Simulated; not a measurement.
# Cd3Hg2Se5: a trial structure relaxed, part 2 of 3

Where does this trial cell of Cd3Hg2Se5 go when cell and atoms are let free?

DFT PBE, scalar-relativistic, plane waves, PAW. Earlier steps stand in the parts before.

## (3) Rough relaxation on the coarse mesh

Changes to input.yaml since step 2:

```diff
@@ -29 +29,6 @@
   eigenvalues: true
+relax:
+  adjacent_minimum: "off"
+  f_tol: 0.04
+  max_steps: 70
+  cell: { stress_tol: 0.4 }
```

Run with:

```bash
dft run input.yaml --threads 4 --pin off --max-ram 8192MiB --backend cpu --events-out ev --progress --plain --runs-dir out
```

Standard output:

```text
Warning: RAYON_NUM_THREADS=4 ignored (pool sized by the plan → 4); use --threads N
basis.fft_grid_basis auto: the FFT boxes are laid along the combinations [[1, 0, 1], [0, 1, 1], [0, 0, 1]] of the cell's own vectors, 4.229, 4.229 and 15.247 Å long. The dense box has 30×30×108 points. Along the cell's own vectors, as sized, it would have 108×108×108, 12.96 times as many. Of the 8 symmetry operations that the crystal satisfies within crystal.symmetry.tolerance (time reversal apart; of a slab, those that keep its plane) the dense box along the cell's own vectors carries 8, and the one as laid loses 6 of those. basis.fft_grid_basis: typed keeps the cell's own vectors: state it where this run's energies or levels are differenced outside the engine with another run's, or held beside a run that keeps those vectors.
Engine: dft, aarch64-unknown-linux-gnu
Pseudopotentials: kind: paw
Pseudopotential: Cd, paw, valence charge 20, recommended cutoff 420 eV (normal), Cd.paw
Pseudopotential: Hg, paw, valence charge 20, recommended cutoff 420 eV (normal), Hg.paw
Pseudopotential: Se, paw, valence charge 16, recommended cutoff 420 eV (normal), Se.paw
Functional definition: PBE
  parameter kappa = 0.804
  parameter beta = 0.06672455060314922
  exchange = pbe_x(kappa = kappa, mu = beta*pi^2/3)
  correlation = pbe_c(beta = beta)
Crystal: 10 atoms, lattice volume = 267.350 Å³
Basis set: ecut = 420 eV, 5173 PW (Γ), FFT grids on a1+a3, a2+a3, a3, exchange–correlation on 60×60×216 points (8 copies of the dense FFT grid, shifted against one another)
Bands: 108, of which v1, the nominal top of the filled ones, is band 90 counted from 1 (89 counted from 0)
Symmetry: 8 space group operations
Space group: I-4m2 (ITA 119), of the structure as read, at distance tolerance 6.4e-5 Å
k-points: 30 of 216 (time reversal used)
Non-local potential: Cd, projectors of the file, l = 0: 3, l = 1: 2, l = 2: 2, l = 3: 1
Non-local potential: Hg, projectors of the file, l = 0: 3, l = 1: 2, l = 2: 2, l = 3: 1
Non-local potential: Se, projectors of the file, l = 0: 2, l = 1: 2, l = 2: 3, l = 3: 1
PAW form: soft (Blöchl's): semilocal exchange-correlation on the pseudo side does not see the compensation charge
PAW one-centre angular grid: Cd, 590 points (default); XC on 64 Gauss nodes
PAW one-centre angular grid: Hg, 590 points (default); XC on 64 Gauss nodes
PAW one-centre angular grid: Se, 590 points (default); XC on 64 Gauss nodes
Initial density: superposition of atomic densities (neutral atoms: chi_scale 0, normalization atom), corrected by the library's trained network
Initial wavefunctions: pseudopotential atomic-orbital guess
Functional: x = pbe(κ = 0.804, μ = 0.2195149727645171), c = pbe(β = 0.06672455060314922)
SCF iter   1: F=—  HF=-79739.597935 eV  |F-HF|=—  |Δ(HF+E_count)|=         —  Δρ=9.66e-4  dr2=4.26e-3  ethr=1.77e-3  ⟨swp⟩=5.2  Hψ=10839  notcnv=0  defer=67
preconditioner: auto → Resta (q_TF=auto, 2.554 Å⁻¹)  ε∞=4.4  [insulator: Δε(μ)=0.386 eV  Ē_g=11.756 eV  σ=0.100 eV  W_gap=0.69  n_scr=80 (ndim 8)  ℏωp=21.5 eV  f_vac=0.186  D(μ)=0.22/eV (n_scr^D=0)  ε∞_Penn≈4.4]
SCF iter   2: F=—  HF=-79739.601725 eV  |F-HF|=—  |Δ(HF+E_count)|=   3.79e-3  Δρ=5.44e-4  dr2=1.38e-3  ethr=2.37e-6  ⟨swp⟩=2.1  Hψ=5444  notcnv=0  defer=90
SCF iter   3: F=—  HF=-79739.601860 eV  |F-HF|=—  |Δ(HF+E_count)|=   1.35e-4  Δρ=2.66e-4  dr2=1.66e-4  ethr=7.66e-7  ⟨swp⟩=2.0  Hψ=4282  notcnv=0  defer=90
SCF iter   4: F=—  HF=-79739.601912 eV  |F-HF|=—  |Δ(HF+E_count)|=   5.16e-5  Δρ=1.14e-4  dr2=4.00e-5  ethr=9.20e-8  ⟨swp⟩=2.0  Hψ=5442  notcnv=0  defer=90
SCF iter   5: F=—  HF=-79739.601833 eV  |F-HF|=—  |Δ(HF+E_count)|=   7.93e-5  Δρ=4.26e-5  dr2=6.83e-6  ethr=2.22e-8  ⟨swp⟩=2.0  Hψ=4994  notcnv=0  defer=90
SCF iter   6: F=—  HF=-79739.601841 eV  |F-HF|=—  |Δ(HF+E_count)|=   8.58e-6  Δρ=1.42e-5  dr2=5.34e-7  ethr=3.80e-9  ⟨swp⟩=2.0  Hψ=4874  notcnv=0  defer=90
SCF iter   7: F=-79739.601841 eV  HF=-79739.601841 eV  |F-HF|=6.78e-8  |Δ(HF+E_count)|=   2.79e-7  Δρ=6.60e-6  dr2=9.20e-8  ethr=5.56e-11  ⟨swp⟩=9.8  Hψ=15905  notcnv=0
SCF 1 converged in 7 iterations: F = -79739.601841 eV  dr2 = 9.20e-8
relax step   1: F+E_penalty+E_count = -79739.60184145 eV  Δ(F+E_penalty+E_count) = +0.000e0 eV  max|allowed force component| = 2.229e-1 eV/Å  Δτ_max = 0.0000 Å  P = +6.965 GPa  Ω = 267.350 Å³  (7 SCF iters, dr2 threshold 1.00e-7 eV, accepted)
Crystal: 10 atoms, lattice volume = 307.252 Å³
Basis set: ecut = 420 eV, 6045 PW (Γ), FFT grids on a1+a3, a2+a3, a3, exchange–correlation on 60×60×216 points (8 copies of the dense FFT grid, shifted against one another)
Initial density: handed on by an earlier stage of this run
Initial wavefunctions: those handed on with the density
iter 1 solved again at ethr=1.84e-4 eV; its pass at ethr=3.10e-3 eV (dr2=3.30e-1 eV) is discarded
SCF iter   1: F=—  HF=-79740.318684 eV  |F-HF|=—  |Δ(HF+E_count)|=         —  Δρ=5.49e-3  dr2=3.30e-1  ethr=1.84e-4  ⟨swp⟩=2.4  Hψ=16662  notcnv=0
preconditioner: auto → Resta (q_TF=auto, 2.496 Å⁻¹)  ε∞=4.3  [insulator: Δε(μ)=0.296 eV  Ē_g=11.110 eV  σ=0.100 eV  W_gap=0.84  n_scr=80 (ndim 8)  ℏωp=20.1 eV  f_vac=0.232  D(μ)=0.25/eV (n_scr^D=0)  ε∞_Penn≈4.3]
SCF iter   2: F=—  HF=-79740.249718 eV  |F-HF|=—  |Δ(HF+E_count)|=   6.90e-2  Δρ=2.66e-3  dr2=4.16e-2  ethr=1.83e-4  ⟨swp⟩=3.1  Hψ=4234  notcnv=0  defer=2
SCF iter   3: F=—  HF=-79740.241349 eV  |F-HF|=—  |Δ(HF+E_count)|=   8.37e-3  Δρ=9.57e-4  dr2=5.09e-3  ethr=2.31e-5  ⟨swp⟩=2.0  Hψ=6512  notcnv=0  defer=139
SCF iter   4: F=—  HF=-79740.240638 eV  |F-HF|=—  |Δ(HF+E_count)|=   7.11e-4  Δρ=4.83e-4  dr2=1.33e-3  ethr=2.83e-6  ⟨swp⟩=2.0  Hψ=5164  notcnv=0  defer=139
SCF iter   5: F=—  HF=-79740.241193 eV  |F-HF|=—  |Δ(HF+E_count)|=   5.55e-4  Δρ=1.73e-4  dr2=1.85e-4  ethr=7.38e-7  ⟨swp⟩=2.0  Hψ=4326  notcnv=0  defer=139
SCF iter   6: F=—  HF=-79740.241337 eV  |F-HF|=—  |Δ(HF+E_count)|=   1.44e-4  Δρ=7.67e-5  dr2=2.38e-5  ethr=1.03e-7  ⟨swp⟩=2.0  Hψ=5037  notcnv=0  defer=139
SCF iter   7: F=—  HF=-79740.241372 eV  |F-HF|=—  |Δ(HF+E_count)|=   3.47e-5  Δρ=3.12e-5  dr2=5.54e-6  ethr=1.32e-8  ⟨swp⟩=2.0  Hψ=4990  notcnv=0  defer=139
SCF iter   8: F=-79740.241378 eV  HF=-79740.241378 eV  |F-HF|=5.63e-7  |Δ(HF+E_count)|=   5.79e-6  Δρ=1.00e-5  dr2=3.97e-7  ethr=5.56e-10  ⟨swp⟩=9.4  Hψ=18884  notcnv=0
SCF 2 converged in 8 iterations: F = -79740.241378 eV  dr2 = 3.97e-7
relax step   2: F+E_penalty+E_count = -79740.24137816 eV  Δ(F+E_penalty+E_count) = -6.395e-1 eV  max|allowed force component| = 9.108e-2 eV/Å  Δτ_max = 0.0425 Å  P = -0.816 GPa  Ω = 307.252 Å³  energy of the carried Pulay correction = -7.878e-3 eV  (8 SCF iters, dr2 threshold 1.00e-6 eV, accepted)
Crystal: 10 atoms, lattice volume = 302.551 Å³
Basis set: ecut = 420 eV, 5995 PW (Γ), FFT grids on a1+a3, a2+a3, a3, exchange–correlation on 60×60×216 points (8 copies of the dense FFT grid, shifted against one another)
iter 1 solved again at ethr=2.93e-6 eV; its pass at ethr=3.10e-3 eV (dr2=5.27e-3 eV) is discarded
SCF iter   1: F=—  HF=-79740.260817 eV  |F-HF|=—  |Δ(HF+E_count)|=         —  Δρ=9.29e-4  dr2=5.33e-3  ethr=2.93e-6  ⟨swp⟩=2.0  Hψ=15531  notcnv=0
preconditioner: auto → Resta (q_TF=auto, 2.502 Å⁻¹)  ε∞=4.3  [insulator: Δε(μ)=0.301 eV  Ē_g=11.196 eV  σ=0.100 eV  W_gap=0.84  n_scr=80 (ndim 8)  ℏωp=20.3 eV  f_vac=0.217  D(μ)=0.25/eV (n_scr^D=0)  ε∞_Penn≈4.3]
SCF iter   2: F=—  HF=-79740.259486 eV  |F-HF|=—  |Δ(HF+E_count)|=   1.33e-3  Δρ=4.24e-4  dr2=7.41e-4  ethr=2.93e-6  ⟨swp⟩=2.0  Hψ=3580  notcnv=0
SCF iter   3: F=—  HF=-79740.259279 eV  |F-HF|=—  |Δ(HF+E_count)|=   2.07e-4  Δρ=1.29e-4  dr2=5.52e-5  ethr=4.12e-7  ⟨swp⟩=2.0  Hψ=5342  notcnv=0
SCF iter   4: F=—  HF=-79740.259284 eV  |F-HF|=—  |Δ(HF+E_count)|=   5.07e-6  Δρ=4.81e-5  dr2=1.45e-5  ethr=3.07e-8  ⟨swp⟩=2.4  Hψ=5070  notcnv=0
SCF iter   5: F=—  HF=-79740.259287 eV  |F-HF|=—  |Δ(HF+E_count)|=   3.07e-6  Δρ=1.96e-5  dr2=2.05e-6  ethr=8.05e-9  ⟨swp⟩=2.0  Hψ=5297  notcnv=0
SCF iter   6: F=-79740.259288 eV  HF=-79740.259288 eV  |F-HF|=3.11e-7  |Δ(HF+E_count)|=   7.93e-7  Δρ=7.82e-6  dr2=3.02e-7  ethr=5.56e-10  ⟨swp⟩=7.1  Hψ=14784  notcnv=0
SCF 3 converged in 6 iterations: F = -79740.259288 eV  dr2 = 3.02e-7
relax step   3: F+E_penalty+E_count = -79740.25928824 eV  Δ(F+E_penalty+E_count) = -1.791e-2 eV  max|allowed force component| = 1.446e-2 eV/Å  Δτ_max = 0.0113 Å  P = -0.183 GPa  Ω = 302.551 Å³  energy of the carried Pulay correction = -7.029e-3 eV  (6 SCF iters, dr2 threshold 1.00e-6 eV, accepted)
Initial wavefunctions: pseudopotential atomic-orbital guess (no wavefunctions were taken with the density)
iter 1 solved again at ethr=1.94e-7 eV; its pass at ethr=3.10e-3 eV (dr2=3.50e-4 eV) is discarded
SCF iter   1: F=—  HF=-79740.196920 eV  |F-HF|=—  |Δ(HF+E_count)|=         —  Δρ=9.02e-4  dr2=1.02e-4  ethr=1.94e-7  ⟨swp⟩=3.0  Hψ=18999  notcnv=0
preconditioner: auto → Resta (q_TF=auto, 2.502 Å⁻¹)  ε∞=4.3  [insulator: Δε(μ)=0.307 eV  Ē_g=11.199 eV  σ=0.100 eV  W_gap=0.84  n_scr=80 (ndim 8)  ℏωp=20.3 eV  f_vac=0.218  D(μ)=0.25/eV (n_scr^D=0)  ε∞_Penn≈4.3]
SCF iter   2: F=—  HF=-79740.245230 eV  |F-HF|=—  |Δ(HF+E_count)|=   4.83e-2  Δρ=4.55e-4  dr2=1.88e-5  ethr=5.65e-8  ⟨swp⟩=2.1  Hψ=4594  notcnv=0
SCF iter   3: F=—  HF=-79740.263868 eV  |F-HF|=—  |Δ(HF+E_count)|=   1.86e-2  Δρ=8.39e-5  dr2=1.38e-6  ethr=1.04e-8  ⟨swp⟩=3.9  Hψ=7327  notcnv=0
SCF iter   4: F=—  HF=-79740.264530 eV  |F-HF|=—  |Δ(HF+E_count)|=   6.62e-4  Δρ=1.67e-5  dr2=3.28e-7  ethr=7.69e-10  ⟨swp⟩=2.0  Hψ=5342  notcnv=0
SCF iter   5: F=—  HF=-79740.264551 eV  |F-HF|=—  |Δ(HF+E_count)|=   2.11e-5  Δρ=3.55e-6  dr2=6.45e-8  ethr=1.82e-10  ⟨swp⟩=2.0  Hψ=5342  notcnv=0
SCF iter   6: F=—  HF=-79740.264551 eV  |F-HF|=—  |Δ(HF+E_count)|=   3.59e-7  Δρ=1.18e-6  dr2=9.06e-9  ethr=3.58e-11  ⟨swp⟩=2.0  Hψ=4557  notcnv=0
SCF iter   7: F=-79740.264551 eV  HF=-79740.264551 eV  |F-HF|=2.44e-9  |Δ(HF+E_count)|=   8.09e-9  Δρ=4.91e-7  dr2=1.41e-9  ethr=3.56e-12  ⟨swp⟩=4.4  Hψ=10044  notcnv=0
the search or the solves at the SCF's close seem to have found levels that the self-consistency loop had missed (the run counts 1). By its estimate they hold under 1e-12 electrons; where the run keeps them, the occupations were computed again with them
SCF 4 converged in 7 iterations: F = -79740.264551 eV  dr2 = 1.41e-9
relax step   4: F+E_penalty+E_count = -79740.26455107 eV  Δ(F+E_penalty+E_count) = -5.263e-3 eV  max|allowed force component| = 1.452e-2 eV/Å  Δτ_max = 0.0000 Å  P = -0.199 GPa  Ω = 302.551 Å³  stress off target by 2.14e-1 GPa  SCF on the basis re-selected at this cell (its energy is not comparable with the rows above)  (7 SCF iters)
basis re-selected at this cell: Δ(F+E_penalty+E_count) = -5.263e-3 eV, ΔP = -0.016 GPa vs the last step (what re-selecting the basis moved, of the pressure what is left beyond the Pulay correction that the steps carried, after the strain that the cell walked since its last selection, with what the two solves' SCF thresholds leave and, on support functions, any second-order correction that the steps lacked; it is no measure of the basis error at this ecutwfc). This SCF's stress stands 2.14e-1 GPa from its target on what of the cell is left free (relax.cell.stress_tol is 4.00e-1 GPa) and its largest allowed force component is 1.45e-2 eV/Å (relax.f_tol is 4.00e-2 eV/Å): within both
SCF converged after 7 iterations
Free energy (F): -79740.264551 eV
Harris-Foulkes:  -79740.264551 eV  (|F-HF|=2.44e-9)
Internal energy: -79740.263323 eV  (E = F + TS)
E sigma→0 (E₀):  -79740.263937 eV
Entropy (-TS):   -0.001228 eV (-0.123 meV/atom)
Fermi energy:    7.034878 eV
--- Per-component energies (eV) ---
  E_band       = -4567.033619
  E_kinetic    = 3308.152725
  E_local      = -31533.258924  (includes V_loc(G=0)·N_el)
  E_nonlocal   = -2730.696044
  E_hartree    = 14736.729541
  E_xc         = -1488.144050
  E_vxc        = -1674.955364  (∫ρ·V_xc dr)
  E_paw        = -41696.632828  (= ΣΔE_a)
  E_vpaw       = -1409.736639  (= ΣTr[D̂ρ^β])
  E_aug_tail   = -0.001127  (compensation charges beyond the density's cutoff)
  E_ewald      = -20336.412616
  E_smearing   = -0.001228  (= −TS)
  E_closure    = -0.000000  (closes the sum)
  Σ components = -79740.264551   (vs F -79740.264551, Δ=0.00e0)
--- Forces (eV/Å), atoms counted from 1 ---
  atom   1  Cd    -0.00000000    -0.00000000     0.00000000
  atom   2  Cd    -0.00000000     0.00000000     0.00267165
  atom   3  Cd    -0.00000000    -0.00000000    -0.00267165
  atom   4  Hg    -0.00000000    -0.00000000     0.00040671
  atom   5  Hg    -0.00000000     0.00000000    -0.00040671
  atom   6  Se     0.00000000     0.00000000     0.01415743
  atom   7  Se    -0.00000000     0.00000000    -0.01451604
  atom   8  Se     0.00000000     0.00000000     0.00000000
  atom   9  Se    -0.00000000     0.00000000     0.01451604
  atom  10  Se     0.00000000     0.00000000    -0.01415743
  max |Σ_I F_I| component: 1.56e-17 eV/Å
--- Stress (GPa, compression-positive) ---
       -0.191333       0.000000       0.000000
        0.000000      -0.191333       0.000000
        0.000000       0.000000      -0.213963
  P = ⅓ Tr σ = -0.1989 GPa (-1.989 kbar)
--- Band table (eV; the first three rows and the last of 30) ---
  k-point 0: bands = ["-106.9566", "-106.9566", "-94.7319", "-94.7319", "-94.7280", "-55.8011", "-55.8010", "-55.8002", "-55.8002", "-55.7984", "-55.7984", "-55.7962", "-55.7957", "-55.7957", "-55.4273", "-55.4272", "-55.4249", "-55.4249", "-55.4247", "-55.4247", "-39.9165", "-39.9165", "-39.9160", "-39.9160", "-39.9131", "-39.9131", "-39.9125", "-39.9125", "-39.8998", "-39.8997", "-39.8964", "-39.8964", "-39.8910", "-39.8910", "-39.8874", "-39.8874", "-39.8873", "-39.8873", "-39.8837", "-39.8837", "-39.7595", "-39.7588", "-39.7588", "-39.7567", "-39.7561", "-5.5643", "-5.4323", "-5.3672", "-5.1510", "-5.1273", "-0.9038", "-0.9038", "-0.8684", "-0.8495", "-0.8495", "-0.7960", "-0.7960", "-0.7524", "-0.7225", "-0.7108", "-0.6880", "-0.6284", "-0.6128", "-0.6031", "-0.5570", "0.7122", "0.7122", "0.7278", "0.7278", "0.8090", "0.9019", "0.9616", "0.9993", "1.1667", "1.1670", "2.9728", "3.1218", "4.5050", "5.0421", "5.2788", "5.2788", "5.3276", "5.3276", "6.1316", "6.1316", "6.3673", "6.3673", "6.8196", "6.9480", "6.9643", "6.9643", "8.9710", "9.3799", "10.2063", "10.2605", "10.3162", "10.3770", "11.3062", "11.4616", "12.7492", "12.7493", "12.7493", "13.8027", "13.8027", "13.8190", "13.8190", "15.0388", "15.1537"]
  k-point 1: bands = ["-106.9566", "-106.9566", "-94.7319", "-94.7319", "-94.7280", "-55.8011", "-55.8010", "-55.8003", "-55.8003", "-55.7984", "-55.7984", "-55.7962", "-55.7957", "-55.7957", "-55.4272", "-55.4272", "-55.4249", "-55.4249", "-55.4247", "-55.4247", "-39.9165", "-39.9165", "-39.9160", "-39.9160", "-39.9130", "-39.9130", "-39.9125", "-39.9125", "-39.8998", "-39.8998", "-39.8964", "-39.8964", "-39.8910", "-39.8910", "-39.8874", "-39.8874", "-39.8873", "-39.8873", "-39.8837", "-39.8837", "-39.7595", "-39.7588", "-39.7588", "-39.7567", "-39.7560", "-5.4513", "-5.3516", "-5.2969", "-5.1403", "-5.1158", "-0.8816", "-0.8515", "-0.8475", "-0.8398", "-0.8214", "-0.8056", "-0.7370", "-0.6950", "-0.6763", "-0.6632", "-0.6605", "-0.6442", "-0.6375", "-0.6264", "-0.4739", "0.7194", "0.7313", "0.7452", "0.7498", "0.9752", "1.0186", "1.0273", "1.0857", "1.1162", "1.1201", "2.8102", "2.9505", "3.8800", "4.1916", "4.8984", "4.9036", "5.0450", "5.3191", "5.4225", "5.6135", "5.7664", "6.4284", "6.4448", "6.4925", "6.5907", "8.7695", "9.1087", "9.6942", "10.6773", "10.8836", "11.4060", "11.5118", "11.6914", "12.1969", "12.3794", "13.1773", "13.2419", "13.4719", "13.4923", "13.5031", "13.5051", "13.5223", "13.5313"]
  k-point 2: bands = ["-106.9566", "-106.9566", "-94.7319", "-94.7319", "-94.7280", "-55.8010", "-55.8010", "-55.8003", "-55.8003", "-55.7985", "-55.7984", "-55.7962", "-55.7957", "-55.7957", "-55.4272", "-55.4272", "-55.4250", "-55.4250", "-55.4248", "-55.4248", "-39.9164", "-39.9164", "-39.9161", "-39.9160", "-39.9130", "-39.9130", "-39.9126", "-39.9126", "-39.8998", "-39.8998", "-39.8964", "-39.8964", "-39.8911", "-39.8910", "-39.8874", "-39.8874", "-39.8873", "-39.8873", "-39.8837", "-39.8837", "-39.7594", "-39.7589", "-39.7589", "-39.7567", "-39.7560", "-5.2217", "-5.1897", "-5.1613", "-5.1191", "-5.0886", "-0.8109", "-0.8029", "-0.7943", "-0.7917", "-0.7369", "-0.7055", "-0.6919", "-0.6841", "-0.6597", "-0.6411", "-0.6126", "-0.6084", "-0.5832", "-0.5728", "-0.3553", "0.8444", "0.8445", "0.8671", "0.9062", "0.9867", "1.0021", "1.1465", "1.1525", "1.1942", "1.2215", "2.5969", "2.6317", "3.2118", "3.3089", "3.6561", "4.5963", "4.6254", "4.9139", "4.9521", "5.4420", "5.4940", "5.5774", "5.5874", "5.7929", "5.8251", "9.7637", "9.9265", "10.4649", "10.7595", "10.7966", "10.8242", "11.8267", "11.9373", "12.1465", "12.1748", "12.9271", "12.9710", "14.2568", "14.3213", "14.7405", "14.9086", "15.0121", "15.0210"]
  k-point 29: bands = ["-106.9566", "-106.9566", "-94.7319", "-94.7319", "-94.7280", "-55.8011", "-55.8010", "-55.8002", "-55.8002", "-55.7984", "-55.7984", "-55.7962", "-55.7957", "-55.7957", "-55.4272", "-55.4272", "-55.4249", "-55.4249", "-55.4247", "-55.4247", "-39.9165", "-39.9165", "-39.9160", "-39.9160", "-39.9131", "-39.9131", "-39.9125", "-39.9125", "-39.8998", "-39.8997", "-39.8964", "-39.8964", "-39.8910", "-39.8910", "-39.8874", "-39.8874", "-39.8873", "-39.8873", "-39.8837", "-39.8837", "-39.7595", "-39.7588", "-39.7588", "-39.7567", "-39.7561", "-5.5369", "-5.5027", "-5.2577", "-5.2510", "-5.0939", "-0.9038", "-0.9038", "-0.8662", "-0.8497", "-0.8497", "-0.7959", "-0.7959", "-0.7485", "-0.7384", "-0.7034", "-0.6868", "-0.6284", "-0.6128", "-0.6030", "-0.5560", "0.7108", "0.7108", "0.7292", "0.7292", "0.7839", "0.9400", "0.9534", "1.0029", "1.1667", "1.1671", "2.7668", "3.4990", "4.0831", "5.1604", "5.1604", "5.6234", "5.6234", "5.7022", "5.7738", "5.7738", "5.8967", "6.7098", "6.7098", "6.8007", "6.8007", "7.9710", "8.1138", "9.8578", "10.1152", "10.1863", "10.2981", "10.6142", "10.8115", "12.2069", "12.2512", "13.0390", "13.0390", "13.0493", "13.0493", "14.6597", "14.7908", "14.8403", "14.8403"]
--- Relaxed structure (3 steps of the walk, 3 accepted, 1 SCFs on fresh bases) ---
  F+E_penalty+E_count = -79740.26455107 eV   max|allowed force component| = 1.452e-2 eV/Å   (the final SCF, on the basis selected at the relaxed cell)
  cell:  # Å, volume = 302.5505 Å³
    - [-2.205666150287963, 2.205666150287963, 15.547420861728062]
    - [2.205666150287963, -2.205666150287963, 15.547420861728062]
    - [2.205666150287963, 2.205666150287963, -15.547420861728062]
  atoms:
    - { symbol: Cd, position: [4.061015820359144e-20, 4.0610158203603356e-20, 1.825930409499532e-32] }
    - { symbol: Cd, position: [0.2004564257597537, 0.2004564257597537, 3.291271702717011e-18] }
    - { symbol: Cd, position: [0.7995435742402462, 0.7995435742402462, 1.357449112084415e-17] }
    - { symbol: Hg, position: [0.6002448678932744, 0.6002448678932744, 1.0075529423771158e-17] }
    - { symbol: Hg, position: [0.39975513210672564, 0.39975513210672564, 6.790233399789987e-18] }
    - { symbol: Se, position: [0.5494007567725468, 0.04940075677254686, 0.5] }
    - { symbol: Se, position: [0.15107943282650566, 0.6510794328265057, 0.5] }
    - { symbol: Se, position: [0.75, 0.24999999999999997, 0.5] }
    - { symbol: Se, position: [0.34892056717349434, 0.8489205671734943, 0.5] }
    - { symbol: Se, position: [0.950599243227453, 0.4505992432274531, 0.5000000000000001] }
```

Run time: 1.7 min. Hardware: 4 threads of Arm Neoverse V2, shared host; peak memory 1.3 GiB.

Relaxation path:

| step | energy from step 1 (eV/cell) | largest force component (eV/Å) | pressure (GPa) | volume (Å³) |
| --- | --- | --- | --- | --- |
| 1 | 0.0000 | 0.2229 | 6.97 | 267.35 |
| 2 | -0.6395 | 0.0911 | -0.82 | 307.25 |
| 3 | -0.6574 | 0.0145 | -0.18 | 302.55 |
| 4 | -0.6627 | 0.0145 | -0.20 | 302.55 |

Step 1 is the start. Step 4 repeats the geometry before it on a plane-wave basis chosen anew for that cell, so its energy need not be comparable with the rows above.

Lengths and angles in the start's conventional setting:

|  | before | after | change |
| --- | --- | --- | --- |
| a (Å) | 4.229 | 4.411 | +4.3 % |
| b (Å) | 4.229 | 4.411 | +4.3 % |
| c (Å) | 29.902 | 31.095 | +4.0 % |
| volume (Å³/atom) | 26.74 | 30.26 | +13.2 % |
| shortest distance (Å) | 2.590 | 2.687 | +3.8 % |
| space group (0.01 Å) | I-4m2 | I-4m2 | same |

Forces and stress were held to the start's 8 operations: a distortion of lower symmetry was not tested.

(Part 2 of 3 ends here.)
